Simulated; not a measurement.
**ZnInGaO₄: a line through a two-coordinate scan**

Aim: follow the energy of ZnInGaO4 (R3m, No. 160; 7 atoms in the cell) along one coordinate, normal strain along y, with the other held at normal strain along x = 7.5 %.

Method: DFT PBEsol, scalar-relativistic, plane waves, PAW.

3 further runs of the same task are left out: 3 set aside as unsound or not needed. Runs told in other sessions of the task aren't counted.

**1. The structure to begin with**

It takes space group R3m (No. 160, trigonal). Conventional cell: a = 3.315 Å, b = 3.315 Å, c = 25.751 Å, α = 90.00°, β = 90.00°, γ = 120.00°. Zn (site symmetry 3m) is surrounded by 4 O at 1.97 to 1.99 Å. Around In (site symmetry 3m) lie 6 O at 2.19 Å. Ga (site symmetry 3m) is surrounded by 5 O at 1.91 to 1.97 Å. O (site symmetry 3m) has 1 Zn at 1.97 Å and 3 In at 2.19 Å in its first shell of neighbours. Around O (site symmetry 3m) lie 1 Ga at 1.95 Å and 3 In at 2.19 Å. Around O (site symmetry 3m) lie 3 Ga at 1.91 Å. Around O (site symmetry 3m) lie 1 Ga at 1.97 Å and 3 Zn at 1.99 Å.

Structure file:

```cif
data_structure
_symmetry_space_group_name_H-M 'R3m:H'
_symmetry_Int_Tables_number 160
_cell_length_a 3.3152
_cell_length_b 3.3152
_cell_length_c 25.7513
_cell_angle_alpha 90.000
_cell_angle_beta 90.000
_cell_angle_gamma 120.000
_cell_volume 245.11
loop_
_atom_site_label
_atom_site_type_symbol
_atom_site_symmetry_multiplicity
_atom_site_Wyckoff_symbol
_atom_site_fract_x
_atom_site_fract_y
_atom_site_fract_z
_atom_site_occupancy
Zn1 Zn 3 a 0.66667 0.33333 0.11465 1
In1 In 3 a 0.66667 0.33333 0.33039 1
Ga1 Ga 3 a 0.00000 0.00000 0.21287 1
O1 O 3 a 0.66667 0.33333 0.03822 1
O2 O 3 a 0.00000 0.00000 0.28875 1
O3 O 3 a 0.66667 0.33333 0.21217 1
O4 O 3 a 0.00000 0.00000 0.13628 1
```

It goes back to an entry of the Materials Project, which need not be the stable form.

This cell was relaxed beforehand with the same method: volume 11.67 Å³/atom, gap on the mesh 1.18 eV.

**2. The scan**

The energy is mapped over two homogeneous strains; x, y and z are the crystal's own axes (z along the conventional c), which in the input's Cartesian frame point along (-0.50, 0.87, 0.00), (0.87, 0.50, 0.00), (0.00, 0.00, -1.00).

- normal strain along x: 5 values from −15.0 to 15.0 %
- normal strain along y: 5 values from −15.0 to 15.0 %

Nothing else is relaxed (fractional coordinates fixed). Energies count from the relaxed crystal. Points are written as (first, second).

**3. Point (7.5 %, −15.0 %)**

input.yaml reads:

```yaml
crystal:
  lattice:
    - [1.4089708615, 0.8134697062, 8.5837554507]
    - [-1.5954522991, 1.1364650307, 8.5837554507]
    - [0.1864814376, -1.9499347369, 8.5837554507]
  atoms:
    - { symbol: Zn, position: [0.2186845786, 0.2186845786, 0.2186845786] }
    - { symbol: In, position: [0.0029444925, 0.0029444925, 0.0029444925] }
    - { symbol: Ga, position: [0.7871297805, 0.7871297805, 0.7871297805] }
    - { symbol: O, position: [0.2951124701, 0.2951124701, 0.2951124701] }
    - { symbol: O, position: [0.7112454058, 0.7112454058, 0.7112454058] }
    - { symbol: O, position: [0.1211663978, 0.1211663978, 0.1211663978] }
    - { symbol: O, position: [0.8637178747, 0.8637178747, 0.8637178747] }
basis:
  ecutwfc: 520.0
kpoints:
  mp_grid: { grid: [9, 9, 9] }
hamiltonian:
  xc: pbesol
  pseudopotentials: { kind: paw, paw: { folder: soft_1 } }
scf:
  occupations: { method: gaussian, width: 0.05 }
output:
  forces: true
  stress: true
  eigenvalues: true
```

Command:

```console
> dft run input.yaml --threads 2 --pin off --max-ram 4096MiB --backend cpu --events-out ev --progress --plain --runs-dir out
```

Log, cut to the lines that bear on the results:

```text
Warning: <dir> the record states the generating functional pbe (its physics header spells it `PBE`), which answers neither for hamiltonian.xc's functional nor for the pbesol family's — results may be inconsistent (PPs are generated against a specific XC)
[...]
Warning: RAYON_NUM_THREADS=2 ignored (pool sized by the plan → 2); use --threads N
[...]
Pseudopotentials: kind: paw
Pseudopotential: Zn, paw, valence charge 12, recommended cutoff 420 eV (normal), <dir>
Pseudopotential: In, paw, valence charge 13, recommended cutoff 420 eV (normal), <dir>
Pseudopotential: Ga, paw, valence charge 13, recommended cutoff 420 eV (normal), <dir>
Pseudopotential: O, paw, valence charge 6, recommended cutoff 420 eV (normal), <dir>
Functional definition: PBEsol
[...]
Crystal: 7 atoms, lattice volume = 74.655 Å³
Basis set: ecut = 520 eV, 2007 PW (Γ), FFT grids on a1−a3, −a1+a2, a1, exchange–correlation on 48×48×144 points (8 copies of the dense FFT grid, shifted against one another)
Bands: 38, of which v1, the nominal top of the filled ones, is band 31 counted from 1 (30 counted from 0)
Symmetry: 2 space group operations
Space group: Cm (ITA 8), of the structure as read, at distance tolerance 4.2e-5 Å
k-points: 205 of 729 (time reversal used)
[...]
SCF iter   1: F=—  HF=-14793.844117 eV  |F-HF|=—  |Δ(HF+E_count)|=         —  Δρ=1.02e-1  dr2=4.95e0  ethr=3.10e-3  ⟨swp⟩=6.4  Hψ=35329  notcnv=0  defer=1
[...]
SCF iter  10: F=-14792.359932 eV  HF=-14792.359932 eV  |F-HF|=1.98e-8  |Δ(HF+E_count)|=   3.67e-7  Δρ=7.96e-6  dr2=3.83e-8  ethr=1.61e-10  ⟨swp⟩=10.5  Hψ=36999  notcnv=0
[...]
SCF converged after 10 iterations
Free energy (F): -14792.359932 eV
[...]
E sigma→0 (E₀):  -14792.359932 eV
Fermi energy:    10.638687 eV
[...]
--- Forces (eV/Å), atoms counted from 1 ---
  atom   1  Zn    -3.11075833    -1.79599716     1.44460025
  atom   2  In     0.07645186     0.04413950    -0.05253503
  atom   3  Ga     5.24107578     3.02593651    -0.20631052
  atom   4  O     -1.53760889    -0.88773891    -1.41914945
  atom   5  O      1.88081690     1.08589014     1.21764613
  atom   6  O     -6.35213976    -3.66740960     0.02313995
  atom   7  O      3.80213671     2.19516465    -1.00739273
[...]
--- Stress (GPa, compression-positive) ---
       51.563387      29.753360       0.788538
       29.753360      17.207166       0.455263
        0.788537       0.455262      13.805016
  P = ⅓ Tr σ = 27.5252 GPa (275.252 kbar)
--- Band table (eV; the first three rows and the last of 205) ---
[...]
```

It took 88 s on 2 threads of Arm Neoverse N1, shared host; peak memory 0.79 GiB.

That is 331 meV/atom from the zero.

**4. Point (7.5 %, −7.5 %)**

Edit input.yaml of step 3 so:

```diff
@@ -2,5 +2,5 @@
   lattice:
-    - [1.4089708615, 0.8134697062, 8.5837554507]
-    - [-1.5954522991, 1.1364650307, 8.5837554507]
-    - [0.1864814376, -1.9499347369, 8.5837554507]
+    - [1.5332918199, 0.885246445, 8.5837554507]
+    - [-1.6576127783, 1.1005766613, 8.5837554507]
+    - [0.1243209584, -1.9858231063, 8.5837554507]
   atoms:
@@ -26 +26,5 @@
   eigenvalues: true
+  write_density: true
+  write_potential: true
+  elf: true
+  volumetric_format: npy
```

Command:

```console
> dft run input.yaml --threads 2 --pin off --max-ram 4096MiB --backend cpu --events-out ev --progress --plain --runs-dir out
```

Log:

```text
Warning: <dir> the record states the generating functional pbe (its physics header spells it `PBE`), which answers neither for hamiltonian.xc's functional nor for the pbesol family's — results may be inconsistent (PPs are generated against a specific XC)
Warning: <dir> the record states the generating functional pbe (its physics header spells it `PBE`), which answers neither for hamiltonian.xc's functional nor for the pbesol family's — results may be inconsistent (PPs are generated against a specific XC)
Warning: <dir> the record states the generating functional pbe (its physics header spells it `PBE`), which answers neither for hamiltonian.xc's functional nor for the pbesol family's — results may be inconsistent (PPs are generated against a specific XC)
Warning: <dir> the record states the generating functional pbe (its physics header spells it `PBE`), which answers neither for hamiltonian.xc's functional nor for the pbesol family's — results may be inconsistent (PPs are generated against a specific XC)
Warning: RAYON_NUM_THREADS=2 ignored (pool sized by the plan → 2); use --threads N
basis.fft_grid_basis auto: the FFT boxes are laid along the combinations [[1, -1, 0], [1, 0, 0], [-1, 0, 1]] of the cell's own vectors, 3.198, 8.764 and 3.198 Å long. The dense box has 24×72×24 points. Along the cell's own vectors, as sized, it would have 72×72×72, 9.00 times as many. basis.fft_grid_basis: typed keeps the cell's own vectors: state it where this run's energies or levels are differenced outside the engine with another run's, or held beside a run that keeps those vectors. Those combinations have planes normal to reciprocal vector 3, as the cell's own vectors have. Each planar average written beside output.write_density, output.write_potential has a row for each plane of the box: 24. The volumetric files lie along those combinations, not along the cell's own vectors: a cube or XSF file states them, and fields.json those of NumPy files.
Engine: dft, aarch64-unknown-linux-gnu
[... 6 set-up lines as earlier in the session ...]
  exchange = pbesol_x
  correlation = pbesol_c
Crystal: 7 atoms, lattice volume = 81.243 Å³
Basis set: ecut = 520 eV, 2177 PW (Γ), FFT grids on a1−a2, a1, −a1+a3, exchange–correlation on 48×144×48 points (8 copies of the dense FFT grid, shifted against one another)
Bands: 38, of which v1, the nominal top of the filled ones, is band 31 counted from 1 (30 counted from 0)
[... 1 set-up line as earlier in the session ...]
Space group: Cm (ITA 8), of the structure as read, at distance tolerance 4.3e-5 Å
k-points: 205 of 729 (time reversal used)
Non-local potential: Zn, projectors of the file, l = 0: 2, l = 1: 2, l = 2: 3, l = 3: 1
Non-local potential: In, projectors of the file, l = 0: 2, l = 1: 2, l = 2: 2, l = 3: 1
Non-local potential: Ga, projectors of the file, l = 0: 2, l = 1: 2, l = 2: 3, l = 3: 1
Non-local potential: O, projectors of the file, l = 0: 2, l = 1: 2, l = 2: 1
PAW form: soft (Blöchl's): semilocal exchange-correlation on the pseudo side does not see the compensation charge
PAW frozen core: Zn, regenerated for the run's functional, and the local potential with it (the file was generated under x = pbe(κ = 0.804, μ = 0.2195149727645171), c = pbe(β = 0.06672455060314922))
PAW frozen core: In, regenerated for the run's functional, and the local potential with it (the file was generated under x = pbe(κ = 0.804, μ = 0.2195149727645171), c = pbe(β = 0.06672455060314922))
PAW frozen core: Ga, regenerated for the run's functional, and the local potential with it (the file was generated under x = pbe(κ = 0.804, μ = 0.2195149727645171), c = pbe(β = 0.06672455060314922))
PAW frozen core: O, regenerated for the run's functional, and the local potential with it (the file was generated under x = pbe(κ = 0.804, μ = 0.2195149727645171), c = pbe(β = 0.06672455060314922))
PAW one-centre angular grid: Zn, 590 points (default); XC on 64 Gauss nodes
PAW one-centre angular grid: In, 590 points (default); XC on 64 Gauss nodes
PAW one-centre angular grid: Ga, 590 points (default); XC on 64 Gauss nodes
PAW one-centre angular grid: O, 110 points (default); XC on 64 Gauss nodes
Initial density: superposition of atomic densities (chi_scale 0.1, normalization cell, long waves kept (reshape's long-wave potential 0.53 eV rms))
Initial wavefunctions: pseudopotential atomic-orbital guess
Functional: x = pbesol(κ = 0.804, μ = 0.12345679012345678), c = pbesol(β = 0.046)
SCF iter   1: F=—  HF=-14795.503678 eV  |F-HF|=—  |Δ(HF+E_count)|=         —  Δρ=9.68e-2  dr2=4.51e0  ethr=3.10e-3  ⟨swp⟩=6.2  Hψ=32151  notcnv=0  defer=3
preconditioner: auto → Resta (q_TF=auto, 2.608 Å⁻¹)  ε∞=4.9  [insulator: Δε(μ)=1.538 eV  Ē_g=16.475 eV  σ=0.050 eV  W_gap=1.00  n_scr=28 (ndim 8)  ℏωp=32.4 eV  f_vac=0.001  D(μ)=0.00/eV (n_scr^D=0)  ε∞_Penn≈4.9]
SCF iter   2: F=—  HF=-14794.441918 eV  |F-HF|=—  |Δ(HF+E_count)|=    1.06e0  Δρ=3.82e-2  dr2=9.59e-1  ethr=3.10e-3  ⟨swp⟩=2.1  Hψ=15930  notcnv=0  defer=484
SCF iter   3: F=—  HF=-14794.166015 eV  |F-HF|=—  |Δ(HF+E_count)|=   2.76e-1  Δρ=1.89e-2  dr2=2.62e-1  ethr=1.55e-3  ⟨swp⟩=2.0  Hψ=13798  notcnv=0  defer=477
SCF iter   4: F=—  HF=-14794.083735 eV  |F-HF|=—  |Δ(HF+E_count)|=   8.23e-2  Δρ=7.86e-3  dr2=3.44e-2  ethr=4.22e-4  ⟨swp⟩=3.0  Hψ=12260  notcnv=0  defer=477
SCF iter   5: F=—  HF=-14794.093682 eV  |F-HF|=—  |Δ(HF+E_count)|=   9.95e-3  Δρ=3.06e-3  dr2=5.80e-3  ethr=5.55e-5  ⟨swp⟩=2.0  Hψ=15927  notcnv=0  defer=482
SCF iter   6: F=—  HF=-14794.089637 eV  |F-HF|=—  |Δ(HF+E_count)|=   4.04e-3  Δρ=1.09e-3  dr2=6.64e-4  ethr=9.36e-6  ⟨swp⟩=2.0  Hψ=14258  notcnv=0  defer=482
SCF iter   7: F=—  HF=-14794.089933 eV  |F-HF|=—  |Δ(HF+E_count)|=   2.96e-4  Δρ=5.34e-4  dr2=1.85e-4  ethr=1.07e-6  ⟨swp⟩=2.0  Hψ=11169  notcnv=0  defer=482
SCF iter   8: F=—  HF=-14794.090074 eV  |F-HF|=—  |Δ(HF+E_count)|=   1.41e-4  Δρ=1.28e-4  dr2=6.54e-6  ethr=2.98e-7  ⟨swp⟩=2.0  Hψ=12720  notcnv=0  defer=482
SCF iter   9: F=—  HF=-14794.090090 eV  |F-HF|=—  |Δ(HF+E_count)|=   1.59e-5  Δρ=2.44e-5  dr2=4.44e-7  ethr=1.06e-8  ⟨swp⟩=2.0  Hψ=12125  notcnv=0  defer=482
SCF iter  10: F=-14794.090091 eV  HF=-14794.090091 eV  |F-HF|=2.20e-8  |Δ(HF+E_count)|=   4.96e-7  Δρ=7.71e-6  dr2=3.65e-8  ethr=1.61e-10  ⟨swp⟩=15.6  Hψ=62656  notcnv=0
SCF 1 converged in 10 iterations: F = -14794.090091 eV  dr2 = 3.65e-8
SCF converged after 10 iterations
Free energy (F): -14794.090091 eV
Harris-Foulkes:  -14794.090091 eV  (|F-HF|=2.20e-8)
Internal energy: -14794.090091 eV  (E = F + TS)
E sigma→0 (E₀):  -14794.090091 eV
Fermi energy:    9.030868 eV
--- Per-component energies (eV) ---
  E_band       = 18.115056
  E_kinetic    = 1153.814411
  E_local      = -5453.721694  (includes V_loc(G=0)·N_el)
  E_nonlocal   = 1284.277585
  E_hartree    = 2447.367780
  E_xc         = -561.641649
  E_vxc        = -556.268830  (∫ρ·V_xc dr)
  E_paw        = -8595.161850  (= ΣΔE_a)
  E_vpaw       = -1304.717737  (= ΣTr[D̂ρ^β])
  E_aug_tail   = 0.000846  (compensation charges beyond the density's cutoff)
  E_ewald      = -5071.062911
  E_core_change = 2.037390  (= ΣΔE_core)
  E_smearing   = -0.000000  (= −TS)
  E_closure    = -0.000000  (closes the sum)
  Σ components = -14794.090091   (vs F -14794.090091, Δ=0.00e0)
--- Forces (eV/Å), atoms counted from 1 ---
  atom   1  Zn    -1.04446522    -0.60302228     0.21392525
  atom   2  In     0.01406432     0.00812004     0.03219751
  atom   3  Ga     1.57891534     0.91158720    -0.00663384
  atom   4  O     -0.47825410    -0.27612013    -0.21376700
  atom   5  O      0.73479025     0.42423135     0.14779123
  atom   6  O     -2.30933657    -1.33329609     0.01619615
  atom   7  O      1.50426982     0.86849059    -0.18969866
  max |Σ_I F_I| component: 1.62e-5 eV/Å
--- Stress (GPa, compression-positive) ---
       12.348175      13.526444      -0.541599
       13.526444      -3.270817      -0.312693
       -0.541600      -0.312693       1.160669
  P = ⅓ Tr σ = 3.4127 GPa (34.127 kbar)
--- Band table (eV; the first three rows and the last of 205) ---
  k-point 0: bands = ["-10.4441", "-9.5056", "-8.8678", "-8.3759", "-5.0744", "-5.0561", "-4.6331", "-4.6323", "-4.4523", "-4.3798", "-4.2137", "-4.0286", "-3.9149", "-3.9038", "3.0832", "3.1859", "3.2192", "3.3133", "4.3276", "4.3367", "4.6501", "5.8134", "5.9711", "6.0732", "6.8644", "7.0161", "7.4277", "7.7420", "7.8988", "8.2237", "8.5464", "9.5133", "12.6747", "13.2398", "13.9614", "17.6998", "18.8233", "19.5239"]
  k-point 1: bands = ["-10.3701", "-9.4424", "-8.8366", "-8.4275", "-5.0492", "-5.0332", "-4.6474", "-4.6310", "-4.4410", "-4.3322", "-4.1695", "-4.0169", "-3.9192", "-3.8594", "3.0200", "3.1677", "3.2330", "3.3638", "4.0972", "4.3446", "4.5286", "5.6247", "5.8084", "5.9843", "6.7127", "6.8962", "7.2007", "7.6471", "7.8025", "8.0500", "8.4233", "10.3160", "12.8810", "13.4967", "14.4143", "17.5822", "18.5423", "19.4996"]
  k-point 2: bands = ["-10.1747", "-9.2846", "-8.7643", "-8.5376", "-4.9810", "-4.9590", "-4.6806", "-4.6311", "-4.4083", "-4.2522", "-4.1040", "-4.0029", "-3.9243", "-3.6572", "2.5532", "3.1010", "3.3391", "3.4646", "3.7841", "4.2897", "4.3528", "5.0806", "5.5126", "5.7312", "6.2184", "6.5021", "6.9495", "7.5301", "7.7226", "7.9390", "8.2232", "11.7066", "13.3643", "14.0501", "15.4474", "17.1238", "17.7815", "18.9878"]
  k-point 204: bands = ["-9.5981", "-9.1236", "-8.5518", "-8.4540", "-4.7609", "-4.7167", "-4.6671", "-4.6572", "-4.2759", "-4.1595", "-4.1511", "-3.8792", "-3.7103", "-2.9871", "1.5671", "3.1912", "3.3084", "3.4420", "3.6845", "4.1409", "4.2927", "4.4643", "4.6565", "4.9933", "5.2411", "5.9544", "6.3861", "6.6902", "7.1802", "7.5447", "7.9846", "12.8147", "13.9520", "14.3797", "15.1588", "17.7019", "18.0656", "19.3256"]
```

Wall time 2.3 min (2 threads of Arm Neoverse N1, shared host); peak memory 0.83 GiB.

Axes a, b and c in the maps are those of this run's conventional cell (a, b, c = 5.311, 3.564, 8.764 Å).

Density in a lattice plane of the grid's cell (edges 5.31 and 8.76 Å, at 0.000 of the third edge), which holds Zn and In and Ga and O.

Values in e/Å³, 12 rows by 8 columns:
```
 1.42  0.61  4.32  3.51  0.23  0.05  0.09  0.60
 0.08  0.47  3.36  1.35  0.10  0.02  0.04  0.06
 0.08  0.28  0.69  0.28  0.05  0.02  0.04  0.07
 0.66  4.44 29.35  0.66  0.06  0.06  0.37  1.49
 1.12  1.03  1.32  0.16  0.04  0.12  2.02  7.80
 0.22  0.20  0.16  0.05  0.03  0.10  0.61  0.87
 0.75  3.67  1.00  0.09  0.04  0.20  3.52  2.31
 1.70  6.35  0.87  0.07  0.06  0.50 20.95  3.47
 0.24  0.30  0.09  0.03  0.05  0.26  0.64  0.28
 0.13  0.10  0.05  0.03  0.12  2.05  5.40  0.64
 2.92  1.22  0.12  0.06  0.20  2.23  2.75  0.67
10.71  2.81  0.34  0.31  0.14  0.17  0.22  2.79
```
Columns run along the first of these edges and rows up along the second, over one cell in 8 and 12 even steps from the bottom left corner. Atoms in the plane (fractional): Zn at (0.22, 0.66), In at (0.00, 0.01), Ga at (0.79, 0.36), O at (0.30, 0.89), O at (0.71, 0.13), O at (0.12, 0.36), O at (0.86, 0.59).

ELF in the same plane.

Ten even steps from '0' (0.00) to '9' (0.83):
```
01279983000121
22795795000112
13897983000001
02588741000000
01111110000000
31000110002566
71000110016999
81001110038847
71111000048989
11111000026885
27995100012221
89798300121002
96597200120003
99984000121113
37630000123321
00000001599971
11100004985883
22210004987952
00211001688521
00224530122120
```
Columns run along the first of these edges and rows up along the second, over one cell in 14 and 20 even steps from the bottom left corner. Atoms in the plane (fractional): Zn at (0.22, 0.66), In at (0.00, 0.01), Ga at (0.79, 0.36), O at (0.30, 0.89), O at (0.71, 0.13), O at (0.12, 0.36), O at (0.86, 0.59).

Both are smooth fields of the valence electrons: close to the nuclei they are not physical.

Maxima of ELF outside the ion cores: 0.85 beside O, off the lines to its neighbours, 0.6 Å from O; 0.84 in the shell around O, 0.6 Å from O.

On the map this point reads 84 meV/atom.

[end of part 1 of 2]
